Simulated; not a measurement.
Program: an electronic-structure code.

The input (input.yaml):

```yaml
accuracy: low
crystal:
  lattice:
    - [5.656571, 0.0, 0.0]
    - [0.0, 8.036, 0.0]
    - [0.0, 0.0, 18.242429]
  atoms:
    - { symbol: Ba, position: [0.0, 0.0, 0.0548173] }
    - { symbol: Ti, position: [0.5, 0.259, 0.0548173] }
    - { symbol: O, position: [0.5, 0.492, 0.0548173] }
    - { symbol: O, position: [0.25, 0.2425, 0.1323367] }
    - { symbol: O, position: [0.75, 0.2425, 0.1323367] }
    - { symbol: Ba, position: [0.5, 0.0, 0.2098561] }
    - { symbol: Ti, position: [1.0, 0.259, 0.2098561] }
    - { symbol: O, position: [1.0, 0.492, 0.2098561] }
    - { symbol: O, position: [0.75, 0.2425, 0.2873756] }
    - { symbol: O, position: [0.25, 0.2425, 0.2873756] }
    - { symbol: Ba, position: [0.0, 0.5, 0.0548173] }
    - { symbol: Ti, position: [0.5, 0.759, 0.0548173] }
    - { symbol: O, position: [0.5, 0.992, 0.0548173] }
    - { symbol: O, position: [0.25, 0.7425, 0.1323367] }
    - { symbol: O, position: [0.75, 0.7425, 0.1323367] }
    - { symbol: Ba, position: [0.5, 0.5, 0.2098561] }
    - { symbol: Ti, position: [1.0, 0.759, 0.2098561] }
    - { symbol: O, position: [1.0, 0.992, 0.2098561] }
    - { symbol: O, position: [0.75, 0.7425, 0.2873756] }
    - { symbol: O, position: [0.25, 0.7425, 0.2873756] }
    - { symbol: O, position: [0.7628549, 1.0008398, 0.4820915] }
    - { symbol: H, position: [0.655232, 1.0896633, 0.4930549] }
    - { symbol: H, position: [0.6766314, 0.9011153, 0.4930549] }
basis:
  ecutwfc: 420.0
kpoints:
  mp_grid: { grid: [2, 1, 1] }
hamiltonian:
  xc: pbe
  dispersion: d3bj
scf:
  occupations: { method: fermi_dirac, width: 0.05 }
  lower_state_search: "off"
  max_iter: 2
md:
  timestep: 0.5
  n_steps: 25
  ensemble: nve
  initial_velocities: zero
  seed: 697652
  initial_site_velocities:
    - { site: 20, velocity: [0.0, 0.0, -0.040084] }
    - { site: 21, velocity: [0.0, 0.0, -0.040084] }
    - { site: 22, velocity: [0.0, 0.0, -0.040084] }
  constraints: [{ sites: [0, 1, 2, 10, 11, 12] }]
```

Command:

```bash
$ dft run input.yaml --threads 2 --pin off --max-ram 5120MiB --backend cpu --events-out ev --progress --plain --runs-dir out
```

Problem. Does this input run?

Solution. The calculation stopped without meeting its thresholds.

```
[...]
Error: did not converge after 2 iterations: dr2 = 3.13e3 (threshold 2.30e-8), under the density mixer `msr1`, which `scf.mixing.algorithm: auto` chose by the deck's other keys (type `scf.mixing.algorithm: msr1` to keep it); raise `scf.max_iter`, which need not help a stalled SCF, or adjust the mixing (`scf.mixing`) or, under a smearing, its width (`scf.occupations.width`, in either direction: another width is another result); this run sums exchange and correlation on more points than the dense …
```

Cost: the run behind this (23 atoms in its input, 2 SCF iterations) lasted 3.9 s of wall time on 2 threads of Arm Neoverse V1, with a peak memory of 1.2 GiB. The host was shared, so the time is rough. The program was a development build.
